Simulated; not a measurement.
# AsF (triplet): wB97M-V, B2PLYP over vertical spin and charge gaps, def2-QZVPP

How well do these functionals follow the top wave-function level for AsF (triplet) over vertical spin and charge gaps?

Method: def2-QZVPP, all electrons in the functionals, frozen cores in the correlation of double hybrids and RPA; program: unnamed code, Gaussian basis.

Plan: wB97M-V, B2PLYP, at charge 0, triplet; charge 0, singlet; charge 0, quintet; charge 1, doublet; charge 1, quartet.

10 further runs of the same task are left out: 10 set aside as unsound or not needed.

### 1 The geometry

The geometry is a PBE0/def2-TZVP stationary point (not a proven minimum). No spin-orbit coupling is included. The filled d shell of As may be among the frozen orbitals whatever the setting's name suggests; the logs give the count.

2 atoms, charge 0, spin multiplicity 3.

Atoms are counted from 1 here; the program's logs count them from 0.

Bond lengths: F1–As2 1.741 Å.

No dispersion term is added; wB97M-V holds VV10 nonlocal correlation.

The geometry shown and the zero of energy belong to the point charge 0, triplet. The yardstick, RCCSD(T), and other wave-function levels (R restricted, U unrestricted, valence and pair active spaces) come from earlier runs.

### 2 wB97M-V, charge 0, triplet

The input, in.yaml:

```yaml
crystal:
  periodic: [false, false, false]
  atoms:
    - {symbol: F, position_ang: [0.000000, 0.000000, 0.000000]}
    - {symbol: As, position_ang: [0.000000, 0.000000, 1.741200]}
basis:
  gaussian: {orbitals: "def2-QZVPP.json"}
magnetization: {spin_polarized: true, initial_magnetization: 2}
hamiltonian: {xc: {name: wB97M-V}}
output: {orbitals: {seedname: orbitals}}
```

The run is started by

```
dft run in.yaml --threads 1 --pin off --events-out ev --progress --plain --max-ram 2393MiB
```

Log:

```text
Functional definition: wB97M-V
  name "wB97M-V"
  cite "Mardirossian & Head-Gordon, J. Chem. Phys. 144, 214110 (2016) doi:10.1063/1.4952647"
  cite "Becke, J. Chem. Phys. 107, 8554 (1997) doi:10.1063/1.475007"
  cite "Vydrov & Van Voorhis, J. Chem. Phys. 133, 244103 (2010) doi:10.1063/1.3521275"
  # Of w^i u^j: cxij and so on, Table III.
  parameter omega = 0.3/bohr
  parameter cx = 0.15
  parameter cx01 = 1.007
  parameter cx10 = 0.259
  parameter css00 = 0.443
  parameter css04 = -1.437
  parameter css10 = -4.535
  parameter css20 = -3.390
  parameter css43 = 4.278
  parameter cos00 = 1.000
  parameter cos10 = 1.358
  parameter cos20 = 2.924
  parameter cos21 = -8.812
  parameter cos60 = -1.390
  parameter cos61 = 9.142
  parameter b = 6.0
  parameter c = 0.01
  gx(w, u) = 1 - cx + cx01*u + cx10*w
  gss(w, u) = css00 + css04*u^4 + css10*w + css20*w^2 + css43*w^4*u^3
  gos(w, u) = cos00 + cos10*w + (cos20 + cos21*u)*w^2 + (cos60 + cos61*u)*w^6
  exchange = spin_sum(e_x_unif_sr(omega)*gx(b97_w, b97_u_x)) + cx*exact_x_sr(omega) + exact_x_lr(omega)
  correlation = spin_sum(e_c_pw_mod_same_spin*gss(b97_w, b97_u_same))
      + integral(e_c_pw_mod_opposite_spin*gos(b97_w_opposite, b97_u_opposite)) + vv10(b, c)
706 factors; their error is unknown
107 factors; integrals over basis functions are off by at most 7.3e-5 eV
mean field evaluation 1: about -63554.6711 eV, gradient 2.1e1 eV
mean field evaluation 2: about -63553.6492 eV, gradient 3.0e1 eV
mean field evaluation 4: about -63556.0183 eV, gradient 5.9e-1 eV
mean field evaluation 8: about -63556.0210 eV, gradient 3.3e-2 eV
mean field evaluation 16: about -63556.1043 eV, gradient 5.7e-5 eV
mean field -63556.10432064 eV, -2335.6437539086 hartree, gradient 5.7e-5 eV, S^2 2.003956; 0 other end points of the search recorded, 0 dependent functions left out
reference -63556.10435182 eV, -2335.6437550544 hartree; 22, 20 occupied and 124, 126 virtual orbitals, 706 factors
Total energy: -63556.10435182 eV, -2335.6437550544 hartree
```

Run time: 11 s. Hardware: 1 thread of Arm Neoverse V1, shared host; peak memory 0.36 GiB.

From the report: ⟨S²⟩ of the determinant 2.004 (pure triplet: 2.00).

### 3 wB97M-V, charge 0, singlet

Edit in.yaml of step 2 so:

```diff
@@ -7,3 +7,3 @@
   gaussian: {orbitals: "def2-QZVPP.json"}
-magnetization: {spin_polarized: true, initial_magnetization: 2}
+magnetization: {spin_polarized: true, initial_magnetization: 0}
 hamiltonian: {xc: {name: wB97M-V}}
```

The command is unchanged.

Log:

```text
Functional definition: wB97M-V
  name "wB97M-V"
  cite "Mardirossian & Head-Gordon, J. Chem. Phys. 144, 214110 (2016) doi:10.1063/1.4952647"
  cite "Becke, J. Chem. Phys. 107, 8554 (1997) doi:10.1063/1.475007"
  cite "Vydrov & Van Voorhis, J. Chem. Phys. 133, 244103 (2010) doi:10.1063/1.3521275"
  # Of w^i u^j: cxij and so on, Table III.
  parameter omega = 0.3/bohr
  parameter cx = 0.15
  parameter cx01 = 1.007
  parameter cx10 = 0.259
  parameter css00 = 0.443
  parameter css04 = -1.437
  parameter css10 = -4.535
  parameter css20 = -3.390
  parameter css43 = 4.278
  parameter cos00 = 1.000
  parameter cos10 = 1.358
  parameter cos20 = 2.924
  parameter cos21 = -8.812
  parameter cos60 = -1.390
  parameter cos61 = 9.142
  parameter b = 6.0
  parameter c = 0.01
  gx(w, u) = 1 - cx + cx01*u + cx10*w
  gss(w, u) = css00 + css04*u^4 + css10*w + css20*w^2 + css43*w^4*u^3
  gos(w, u) = cos00 + cos10*w + (cos20 + cos21*u)*w^2 + (cos60 + cos61*u)*w^6
  exchange = spin_sum(e_x_unif_sr(omega)*gx(b97_w, b97_u_x)) + cx*exact_x_sr(omega) + exact_x_lr(omega)
  correlation = spin_sum(e_c_pw_mod_same_spin*gss(b97_w, b97_u_same))
      + integral(e_c_pw_mod_opposite_spin*gos(b97_w_opposite, b97_u_opposite)) + vv10(b, c)
706 factors; their error is unknown
107 factors; integrals over basis functions are off by at most 7.3e-5 eV
mean field evaluation 1: about -63553.3336 eV, gradient 2.2e1 eV
mean field evaluation 2: about -63551.8776 eV, gradient 3.4e1 eV
mean field evaluation 4: about -63554.8365 eV, gradient 4.3e-1 eV
mean field evaluation 8: about -63554.9190 eV, gradient 1.6e-2 eV
mean field evaluation 16: about -63555.0595 eV, gradient 1.0e0 eV
mean field evaluation 32: about -63554.9190 eV, gradient 2.6e-5 eV
mean field -63555.78246814 eV, -2335.6319260476 hartree, gradient 2.0e-5 eV, S^2 1.006142; 3 other end points of the search recorded, 0 dependent functions left out
reference -63555.78249963 eV, -2335.6319272049 hartree; 21, 21 occupied and 125, 125 virtual orbitals, 706 factors
Total energy: -63555.78249963 eV, -2335.6319272049 hartree
```

It took 26 s on 1 thread of Arm Neoverse V1, shared host; peak memory 0.4 GiB.

From the report: ⟨S²⟩ of the determinant 1.006 (pure singlet: 0.00). The determinant is far from a pure spin state, so its energy mixes those of several spin states (harmless only where they are near-degenerate, as at dissociation).

From charge 0, triplet: +0.322 eV.

### 4 wB97M-V, charge 0, quintet

Edit in.yaml of step 3 so:

```diff
@@ -7,3 +7,3 @@
   gaussian: {orbitals: "def2-QZVPP.json"}
-magnetization: {spin_polarized: true, initial_magnetization: 0}
+magnetization: {spin_polarized: true, initial_magnetization: 4}
 hamiltonian: {xc: {name: wB97M-V}}
```

Same command.

Log:

```text
Functional definition: wB97M-V
  name "wB97M-V"
  cite "Mardirossian & Head-Gordon, J. Chem. Phys. 144, 214110 (2016) doi:10.1063/1.4952647"
  cite "Becke, J. Chem. Phys. 107, 8554 (1997) doi:10.1063/1.475007"
  cite "Vydrov & Van Voorhis, J. Chem. Phys. 133, 244103 (2010) doi:10.1063/1.3521275"
  # Of w^i u^j: cxij and so on, Table III.
  parameter omega = 0.3/bohr
  parameter cx = 0.15
  parameter cx01 = 1.007
  parameter cx10 = 0.259
  parameter css00 = 0.443
  parameter css04 = -1.437
  parameter css10 = -4.535
  parameter css20 = -3.390
  parameter css43 = 4.278
  parameter cos00 = 1.000
  parameter cos10 = 1.358
  parameter cos20 = 2.924
  parameter cos21 = -8.812
  parameter cos60 = -1.390
  parameter cos61 = 9.142
  parameter b = 6.0
  parameter c = 0.01
  gx(w, u) = 1 - cx + cx01*u + cx10*w
  gss(w, u) = css00 + css04*u^4 + css10*w + css20*w^2 + css43*w^4*u^3
  gos(w, u) = cos00 + cos10*w + (cos20 + cos21*u)*w^2 + (cos60 + cos61*u)*w^6
  exchange = spin_sum(e_x_unif_sr(omega)*gx(b97_w, b97_u_x)) + cx*exact_x_sr(omega) + exact_x_lr(omega)
  correlation = spin_sum(e_c_pw_mod_same_spin*gss(b97_w, b97_u_same))
      + integral(e_c_pw_mod_opposite_spin*gos(b97_w_opposite, b97_u_opposite)) + vv10(b, c)
706 factors; their error is unknown
107 factors; integrals over basis functions are off by at most 7.3e-5 eV
mean field evaluation 1: about -63548.1015 eV, gradient 9.9e0 eV
mean field evaluation 2: about -63548.4759 eV, gradient 7.3e0 eV
mean field evaluation 4: about -63548.6429 eV, gradient 8.4e-1 eV
mean field evaluation 8: about -63548.7356 eV, gradient 1.3e-1 eV
mean field evaluation 16: about -63548.7357 eV, gradient 4.6e-5 eV
mean field -63548.73567466 eV, -2335.3729611635 hartree, gradient 5.1e-5 eV, S^2 6.004145; 1 other end points of the search recorded, 0 dependent functions left out
reference -63548.73570533 eV, -2335.3729622909 hartree; 23, 19 occupied and 123, 127 virtual orbitals, 706 factors
Total energy: -63548.73570533 eV, -2335.3729622909 hartree
```

Run time: 14 s. Hardware: 1 thread of Arm Neoverse V1, shared host; peak memory 0.36 GiB.

From the report: ⟨S²⟩ of the determinant 6.004 (pure quintet: 6.00).

From charge 0, triplet: +7.369 eV.

### 5 wB97M-V, charge 1, doublet

Edit in.yaml of step 4 so:

```diff
@@ -7,3 +7,4 @@
   gaussian: {orbitals: "def2-QZVPP.json"}
-magnetization: {spin_polarized: true, initial_magnetization: 4}
+total_charge: 1
+magnetization: {spin_polarized: true, initial_magnetization: 1}
 hamiltonian: {xc: {name: wB97M-V}}
```

The command is unchanged.

Log:

```text
Functional definition: wB97M-V
  name "wB97M-V"
  cite "Mardirossian & Head-Gordon, J. Chem. Phys. 144, 214110 (2016) doi:10.1063/1.4952647"
  cite "Becke, J. Chem. Phys. 107, 8554 (1997) doi:10.1063/1.475007"
  cite "Vydrov & Van Voorhis, J. Chem. Phys. 133, 244103 (2010) doi:10.1063/1.3521275"
  # Of w^i u^j: cxij and so on, Table III.
  parameter omega = 0.3/bohr
  parameter cx = 0.15
  parameter cx01 = 1.007
  parameter cx10 = 0.259
  parameter css00 = 0.443
  parameter css04 = -1.437
  parameter css10 = -4.535
  parameter css20 = -3.390
  parameter css43 = 4.278
  parameter cos00 = 1.000
  parameter cos10 = 1.358
  parameter cos20 = 2.924
  parameter cos21 = -8.812
  parameter cos60 = -1.390
  parameter cos61 = 9.142
  parameter b = 6.0
  parameter c = 0.01
  gx(w, u) = 1 - cx + cx01*u + cx10*w
  gss(w, u) = css00 + css04*u^4 + css10*w + css20*w^2 + css43*w^4*u^3
  gos(w, u) = cos00 + cos10*w + (cos20 + cos21*u)*w^2 + (cos60 + cos61*u)*w^6
  exchange = spin_sum(e_x_unif_sr(omega)*gx(b97_w, b97_u_x)) + cx*exact_x_sr(omega) + exact_x_lr(omega)
  correlation = spin_sum(e_c_pw_mod_same_spin*gss(b97_w, b97_u_same))
      + integral(e_c_pw_mod_opposite_spin*gos(b97_w_opposite, b97_u_opposite)) + vv10(b, c)
706 factors; their error is unknown
107 factors; integrals over basis functions are off by at most 7.3e-5 eV
mean field evaluation 1: about -63533.6915 eV, gradient 6.6e1 eV
mean field evaluation 2: about -63439.0984 eV, gradient 1.6e2 eV
mean field evaluation 4: about -63546.5445 eV, gradient 4.6e0 eV
mean field evaluation 8: about -63546.5723 eV, gradient 1.1e-1 eV
mean field evaluation 16: about -63546.6555 eV, gradient 2.4e-4 eV
mean field -63546.65553773 eV, -2335.2965175414 hartree, gradient 2.0e-5 eV, S^2 0.752742; 0 other end points of the search recorded, 0 dependent functions left out
reference -63546.65557101 eV, -2335.2965187645 hartree; 21, 20 occupied and 125, 126 virtual orbitals, 706 factors
Total energy: -63546.65557101 eV, -2335.2965187645 hartree
```

Run time: 13 s. Hardware: 1 thread of Arm Neoverse V1, shared host; peak memory 0.36 GiB.

From the report: ⟨S²⟩ of the determinant 0.753 (pure doublet: 0.75).

From charge 0, triplet: +9.449 eV.

### 6 wB97M-V, charge 1, quartet

Edit in.yaml of step 5 so:

```diff
@@ -8,3 +8,3 @@
 total_charge: 1
-magnetization: {spin_polarized: true, initial_magnetization: 1}
+magnetization: {spin_polarized: true, initial_magnetization: 3}
 hamiltonian: {xc: {name: wB97M-V}}
```

Launched as before.

Log:

```text
Functional definition: wB97M-V
  name "wB97M-V"
  cite "Mardirossian & Head-Gordon, J. Chem. Phys. 144, 214110 (2016) doi:10.1063/1.4952647"
  cite "Becke, J. Chem. Phys. 107, 8554 (1997) doi:10.1063/1.475007"
  cite "Vydrov & Van Voorhis, J. Chem. Phys. 133, 244103 (2010) doi:10.1063/1.3521275"
  # Of w^i u^j: cxij and so on, Table III.
  parameter omega = 0.3/bohr
  parameter cx = 0.15
  parameter cx01 = 1.007
  parameter cx10 = 0.259
  parameter css00 = 0.443
  parameter css04 = -1.437
  parameter css10 = -4.535
  parameter css20 = -3.390
  parameter css43 = 4.278
  parameter cos00 = 1.000
  parameter cos10 = 1.358
  parameter cos20 = 2.924
  parameter cos21 = -8.812
  parameter cos60 = -1.390
  parameter cos61 = 9.142
  parameter b = 6.0
  parameter c = 0.01
  gx(w, u) = 1 - cx + cx01*u + cx10*w
  gss(w, u) = css00 + css04*u^4 + css10*w + css20*w^2 + css43*w^4*u^3
  gos(w, u) = cos00 + cos10*w + (cos20 + cos21*u)*w^2 + (cos60 + cos61*u)*w^6
  exchange = spin_sum(e_x_unif_sr(omega)*gx(b97_w, b97_u_x)) + cx*exact_x_sr(omega) + exact_x_lr(omega)
  correlation = spin_sum(e_c_pw_mod_same_spin*gss(b97_w, b97_u_same))
      + integral(e_c_pw_mod_opposite_spin*gos(b97_w_opposite, b97_u_opposite)) + vv10(b, c)
706 factors; their error is unknown
107 factors; integrals over basis functions are off by at most 7.3e-5 eV
mean field evaluation 1: about -63530.5454 eV, gradient 6.1e1 eV
mean field evaluation 2: about -63484.0286 eV, gradient 1.3e2 eV
mean field evaluation 4: about -63541.7995 eV, gradient 5.0e0 eV
mean field evaluation 8: about -63541.9148 eV, gradient 2.0e-1 eV
mean field evaluation 16: about -63541.9981 eV, gradient 5.6e-5 eV
mean field -63541.99807052 eV, -2335.1253587782 hartree, gradient 6.0e-6 eV, S^2 3.758462; 1 other end points of the search recorded, 0 dependent functions left out
reference -63541.99810374 eV, -2335.1253599992 hartree; 22, 19 occupied and 124, 127 virtual orbitals, 706 factors
Total energy: -63541.99810374 eV, -2335.1253599992 hartree
```

Run time: 30 s. Hardware: 1 thread of Arm Neoverse V1, shared host; peak memory 0.49 GiB.

From the report: ⟨S²⟩ of the determinant 3.758 (pure quartet: 3.75).

From charge 0, triplet: +14.106 eV.

[end of part 1 of 2]
